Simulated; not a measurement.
**CH₄F₂Sn: single points with varied inputs**

Aim: run CH₄F₂Sn under a spread of inputs, and see what each costs and gives.

The runs use an electronic-structure code, Gaussian basis; the settings change from run to run.

**1. The geometry**

The structure was relaxed beforehand with PBE0-D4 in a triple-zeta def2 set. Sn takes a core potential in def2 sets; no spin-orbit term is included.

SMILES `F[CH2][SnH2][F]`, 8 atoms, charge 0, spin multiplicity 1.

Atoms are counted from 1 here; the program's logs count them from 0.

Bond lengths: F1–C2 1.386 Å, C2–Sn3 2.162 Å, C2–H5 1.092 Å, C2–H6 1.092 Å, Sn3–F4 1.931 Å, Sn3–H7 1.703 Å, Sn3–H8 1.703 Å. Angles: F1–C2–Sn3 109.3°, F1–C2–H5 108.8°, F1–C2–H6 108.8°, Sn3–C2–H5 110.3°, Sn3–C2–H6 110.4°, H5–C2–H6 109.1°, C2–Sn3–F4 102.5°, C2–Sn3–H7 114.1°, C2–Sn3–H8 114.0°, F4–Sn3–H7 105.2°, F4–Sn3–H8 105.3°, H7–Sn3–H8 114.2°.

**2. PBE/def2-TZVPP**

Set apart from the defaults: unrestricted orbitals.

Contents of in.yaml:

```yaml
crystal:
  periodic: [false, false, false]
  atoms:
    - {symbol: F, position_ang: [-0.756085, 1.771124, 0.819012]}
    - {symbol: C, position_ang: [-0.281766, 1.075590, -0.282071]}
    - {symbol: Sn, position_ang: [0.245111, -0.934284, 0.314403]}
    - {symbol: F, position_ang: [0.854151, -1.714403, -1.343208]}
    - {symbol: H, position_ang: [-1.060680, 1.052593, -1.047254]}
    - {symbol: H, position_ang: [0.592558, 1.596341, -0.678391]}
    - {symbol: H, position_ang: [1.581566, -1.019019, 1.366002]}
    - {symbol: H, position_ang: [-1.082754, -1.885143, 0.795707]}
basis:
  gaussian: {orbitals: def2-TZVPP}
magnetization: {spin_polarized: true, initial_magnetization: 0}
hamiltonian: {xc: {name: PBE}}
```

Started as:

```console
dft run in.yaml --threads 2 --pin off --events-out ev --progress --plain --max-ram 4352MiB
```

Output:

```text
Functional definition: PBE
  name "PBE"
  cite "Perdew, Burke & Ernzerhof, Phys. Rev. Lett. 77, 3865 (1996) doi:10.1103/PhysRevLett.77.3865"
  parent pbe
  parameter kappa = 0.804
  parameter beta = 0.06672455060314922
  exchange = pbe_x(kappa = kappa, mu = beta*pi^2/3)
  correlation = pbe_c(beta = beta)
1116 factors; their error is unknown
mean field evaluation 1: about -12356.3138 eV, gradient 4.4e1 eV
mean field evaluation 2: about -12328.7228 eV, gradient 9.7e1 eV
mean field evaluation 4: about -12363.3082 eV, gradient 7.5e0 eV
mean field evaluation 8: about -12363.5416 eV, gradient 6.8e-2 eV
mean field evaluation 16: about -12363.5256 eV, gradient 7.2e-5 eV
mean field -12363.52561335 eV, -454.3511859921 hartree, gradient 3.5e-5 eV, S^2 0.000000; 0 other end points of the search recorded, 0 dependent functions left out
reference -12363.52566035 eV, -454.3511877193 hartree; 25, 25 occupied and 174, 174 virtual orbitals, 1116 factors
Total energy: -12363.52566035 eV, -454.3511877193 hartree
```

Wall time 1.4 s (2 threads of AMD EPYC 9B45, shared host); peak memory 0.38 GiB.

⟨S²⟩ 0.000.

**3. r2SCAN/def2-TZVPD**

Set apart from the defaults: coordinates scaled by 1.25, high accuracy.

Contents of in.yaml:

```yaml
crystal:
  periodic: [false, false, false]
  atoms:
    - {symbol: F, position_ang: [-0.945107, 2.213905, 1.023765]}
    - {symbol: C, position_ang: [-0.352207, 1.344488, -0.352589]}
    - {symbol: Sn, position_ang: [0.306389, -1.167854, 0.393004]}
    - {symbol: F, position_ang: [1.067688, -2.143004, -1.679010]}
    - {symbol: H, position_ang: [-1.325850, 1.315741, -1.309067]}
    - {symbol: H, position_ang: [0.740698, 1.995426, -0.847988]}
    - {symbol: H, position_ang: [1.976957, -1.273774, 1.707502]}
    - {symbol: H, position_ang: [-1.353442, -2.356429, 0.994634]}
basis:
  gaussian: {orbitals: def2-TZVPD}
hamiltonian: {xc: {name: r2SCAN}}
accuracy: high
output: {forces: true}
```

Same command.

Output, cut to the lines that bear on the results:

```text
Functional definition: r2SCAN
  name "r2SCAN"
  cite "Furness, Kaplan, Ning, Perdew & Sun, J. Phys. Chem. Lett. 11, 8208 (2020) doi:10.1021/acs.jpclett.0c02405"
  cite "Furness, Kaplan, Ning, Perdew & Sun, J. Phys. Chem. Lett. 11, 9248 (2020) doi:10.1021/acs.jpclett.0c03077"
  parent r2scan
[...]
3679 factors; integrals over basis functions are off by at most 2.5e-8 eV
[...]
mean field -12363.27439292 eV, -454.3419538116 hartree, gradient 4.4e-8 eV, S^2 0.000000; 0 other end points of the search recorded, 0 dependent functions left out
[...]
reference -12363.27439440 eV, -454.3419538658 hartree; 25, 25 occupied and 184, 184 virtual orbitals, 3679 factors
Total energy: -12363.27439440 eV, -454.3419538658 hartree
Atom 0 at    -0.945107     2.213905     1.023765 Å, force     1.661885    -2.428874    -3.869013 eV/Å
Atom 1 at    -0.352207     1.344488    -0.352589 Å, force    -0.393277     1.881334    -1.018566 eV/Å
Atom 2 at     0.306389    -1.167854     0.393004 Å, force     0.430740    -0.609387    -1.098962 eV/Å
Atom 3 at     1.067688    -2.143004    -1.679010 Å, force    -1.081964     1.411153     2.906384 eV/Å
Atom 4 at    -1.325850     1.315741    -1.309067 Å, force     2.924718     0.210450     3.390983 eV/Å
Atom 5 at     0.740698     1.995426    -0.847988 Å, force    -3.552618    -1.920109     1.945814 eV/Å
Atom 6 at     1.976957    -1.273774     1.707502 Å, force    -1.875825     0.116456    -1.530811 eV/Å
Atom 7 at    -1.353442    -2.356429     0.994634 Å, force     1.886342     1.338977    -0.725828 eV/Å
Dipole moment:    -0.105874     0.124184     0.328349 e Å
```

Wall time 10 s (2 threads of AMD EPYC 9B45, shared host); peak memory 1.1 GiB.

Largest force 4.861 eV/Å, dipole 1.76 D.

**4. r2SCAN0/def2-mTZVP**

Options: multiplicity 3, D3(BJ) with three-body dispersion, the search for lower states set to full.

Contents of in.yaml:

```yaml
crystal:
  periodic: [false, false, false]
  atoms:
    - {symbol: F, position_ang: [-0.756085, 1.771124, 0.819012]}
    - {symbol: C, position_ang: [-0.281766, 1.075590, -0.282071]}
    - {symbol: Sn, position_ang: [0.245111, -0.934284, 0.314403]}
    - {symbol: F, position_ang: [0.854151, -1.714403, -1.343208]}
    - {symbol: H, position_ang: [-1.060680, 1.052593, -1.047254]}
    - {symbol: H, position_ang: [0.592558, 1.596341, -0.678391]}
    - {symbol: H, position_ang: [1.581566, -1.019019, 1.366002]}
    - {symbol: H, position_ang: [-1.082754, -1.885143, 0.795707]}
basis:
  gaussian: {orbitals: def2-mTZVP}
magnetization: {spin_polarized: true, initial_magnetization: 2}
hamiltonian: {xc: {name: r2SCAN0}, dispersion: d3bjatm}
scf: {lower_state_search: full}
output: {forces: true}
```

Same command.

Output, cut to the lines that bear on the results:

```text
Functional definition: r2SCAN0
  name "r2SCAN0"
  cite "Bursch, Neugebauer, Ehlert & Grimme, J. Chem. Phys. 156, 134105 (2022) doi:10.1063/5.0086040"
  cite "Furness, Kaplan, Ning, Perdew & Sun, J. Phys. Chem. Lett. 11, 8208 (2020) doi:10.1021/acs.jpclett.0c02405"
  cite "Furness, Kaplan, Ning, Perdew & Sun, J. Phys. Chem. Lett. 11, 9248 (2020) doi:10.1021/acs.jpclett.0c03077"
  parent r2scan
[...]
1047 factors; integrals over basis functions are off by at most 9.4e-4 eV
[...]
mean field -12361.44954871 eV, -454.2748920238 hartree, gradient 2.3e-5 eV, S^2 2.006354; 14 other end points of the search recorded, 0 dependent functions left out
[...]
reference -12361.44956769 eV, -454.2748927210 hartree; 26, 24 occupied and 79, 81 virtual orbitals, 1047 factors
Total energy: -12361.48980929 eV, -454.2763715728 hartree
Atom 0 at    -0.756085     1.771124     0.819012 Å, force     0.490896    -1.070774    -0.631343 eV/Å
Atom 1 at    -0.281766     1.075590    -0.282071 Å, force    -0.950874     4.137257    -1.846383 eV/Å
Atom 2 at     0.245111    -0.934284     0.314403 Å, force    -0.091626    -2.019905     3.517332 eV/Å
Atom 3 at     0.854151    -1.714403    -1.343208 Å, force     0.096120     0.259483    -0.852441 eV/Å
Atom 4 at    -1.060680     1.052593    -1.047254 Å, force    -0.270367    -0.738323     0.393507 eV/Å
Atom 5 at     0.592558     1.596341    -0.678391 Å, force     0.465259    -0.504845     0.555361 eV/Å
Atom 6 at     1.581566    -1.019019     1.366002 Å, force     0.482197     0.086156    -0.492113 eV/Å
Atom 7 at    -1.082754    -1.885143     0.795707 Å, force    -0.221604    -0.149050    -0.643918 eV/Å
Dipole moment:    -0.147462     0.522629    -0.095718 e Å
```

Run time: 17 s. Hardware: 2 threads of AMD EPYC 9B45, shared host; peak memory 0.47 GiB.

Largest force 4.629 eV/Å, dipole 2.65 D, ⟨S²⟩ 2.006.

**5. PBE/def2-SVPD**

Options: atoms shaken by 0.08 Å.

Contents of in.yaml:

```yaml
crystal:
  periodic: [false, false, false]
  atoms:
    - {symbol: F, position_ang: [-0.788121, 1.858732, 0.558216]}
    - {symbol: C, position_ang: [-0.104831, 1.022478, -0.283097]}
    - {symbol: Sn, position_ang: [0.145526, -0.999631, 0.376682]}
    - {symbol: F, position_ang: [0.887598, -1.564143, -1.312661]}
    - {symbol: H, position_ang: [-1.141386, 1.011534, -1.114736]}
    - {symbol: H, position_ang: [0.696716, 1.520465, -0.718977]}
    - {symbol: H, position_ang: [1.630132, -1.086113, 1.335940]}
    - {symbol: H, position_ang: [-0.950144, -1.765100, 0.862774]}
basis:
  gaussian: {orbitals: def2-SVPD}
hamiltonian: {xc: {name: PBE}}
output: {forces: true}
```

Launched as before.

Output, cut to the lines that bear on the results:

```text
Functional definition: PBE
  name "PBE"
  cite "Perdew, Burke & Ernzerhof, Phys. Rev. Lett. 77, 3865 (1996) doi:10.1103/PhysRevLett.77.3865"
  parent pbe
[...]
1148 factors; their error is unknown
[...]
mean field -12353.85577219 eV, -453.9958258838 hartree, gradient 7.1e-5 eV, S^2 0.000000; 0 other end points of the search recorded, 0 dependent functions left out
[...]
reference -12353.85581934 eV, -453.9958276164 hartree; 25, 25 occupied and 105, 105 virtual orbitals, 1148 factors
Total energy: -12353.85581934 eV, -453.9958276164 hartree
Atom 0 at    -0.788121     1.858732     0.558216 Å, force     0.217079     1.205970     2.258153 eV/Å
Atom 1 at    -0.104831     1.022478    -0.283097 Å, force    -6.290525    -0.975490    -2.227586 eV/Å
Atom 2 at     0.145526    -0.999631     0.376682 Å, force     6.404002     4.273839    -0.738121 eV/Å
Atom 3 at     0.887598    -1.564143    -1.312661 Å, force     0.284178    -0.724606    -1.296450 eV/Å
Atom 4 at    -1.141386     1.011534    -1.114736 Å, force     3.401738    -0.787928     0.973505 eV/Å
Atom 5 at     0.696716     1.520465    -0.718977 Å, force     2.143529     1.015833    -1.102842 eV/Å
Atom 6 at     1.630132    -1.086113     1.335940 Å, force    -0.487636    -0.068989    -0.087801 eV/Å
Atom 7 at    -0.950144    -1.765100     0.862774 Å, force    -5.672365    -3.938629     2.221142 eV/Å
Dipole moment:    -0.254911    -0.060943     0.328768 e Å
```

Run time: 0.8 s. Hardware: 2 threads of AMD EPYC 9B45, shared host; peak memory 0.38 GiB.

Largest force 7.734 eV/Å, dipole 2.02 D.

**6. PBEsol/def2-SVP**

This run has D4 dispersion, high accuracy, the search for lower states set to full.

Contents of in.yaml:

```yaml
crystal:
  periodic: [false, false, false]
  atoms:
    - {symbol: F, position_ang: [-0.756085, 1.771124, 0.819012]}
    - {symbol: C, position_ang: [-0.281766, 1.075590, -0.282071]}
    - {symbol: Sn, position_ang: [0.245111, -0.934284, 0.314403]}
    - {symbol: F, position_ang: [0.854151, -1.714403, -1.343208]}
    - {symbol: H, position_ang: [-1.060680, 1.052593, -1.047254]}
    - {symbol: H, position_ang: [0.592558, 1.596341, -0.678391]}
    - {symbol: H, position_ang: [1.581566, -1.019019, 1.366002]}
    - {symbol: H, position_ang: [-1.082754, -1.885143, 0.795707]}
basis:
  gaussian: {orbitals: def2-SVP}
hamiltonian: {xc: {name: PBEsol}, dispersion: d4}
accuracy: high
scf: {lower_state_search: full}
```

Launched as before.

Output:

```text
Functional definition: PBEsol
  name "PBEsol"
  cite "Perdew et al., Phys. Rev. Lett. 100, 136406 (2008) doi:10.1103/PhysRevLett.100.136406"
  cite "Perdew, Burke & Ernzerhof, Phys. Rev. Lett. 77, 3865 (1996) doi:10.1103/PhysRevLett.77.3865"
  parent pbesol
  exchange = pbesol_x
  correlation = pbesol_c
2086 factors; integrals over basis functions are off by at most 3.3e-9 eV
mean field evaluation 1: about -12322.5185 eV, gradient 5.0e1 eV
mean field evaluation 2: about -12322.5045 eV, gradient 5.0e1 eV
mean field evaluation 4: about -12326.6389 eV, gradient 2.2e1 eV
mean field evaluation 8: about -12327.7455 eV, gradient 1.8e-1 eV
mean field evaluation 16: about -12327.7436 eV, gradient 6.3e-6 eV
mean field -12327.74363553 eV, -453.0362225609 hartree, gradient 2.0e-8 eV, S^2 0.000000; 0 other end points of the search recorded, 0 dependent functions left out
reference -12327.74363929 eV, -453.0362226992 hartree; 25, 25 occupied and 63, 63 virtual orbitals, 2086 factors
Total energy: -12327.78564464 eV, -453.0377663672 hartree
```

Wall time 1.5 s (2 threads of AMD EPYC 9B45, shared host); peak memory 0.38 GiB.

[end of part 1 of 2]
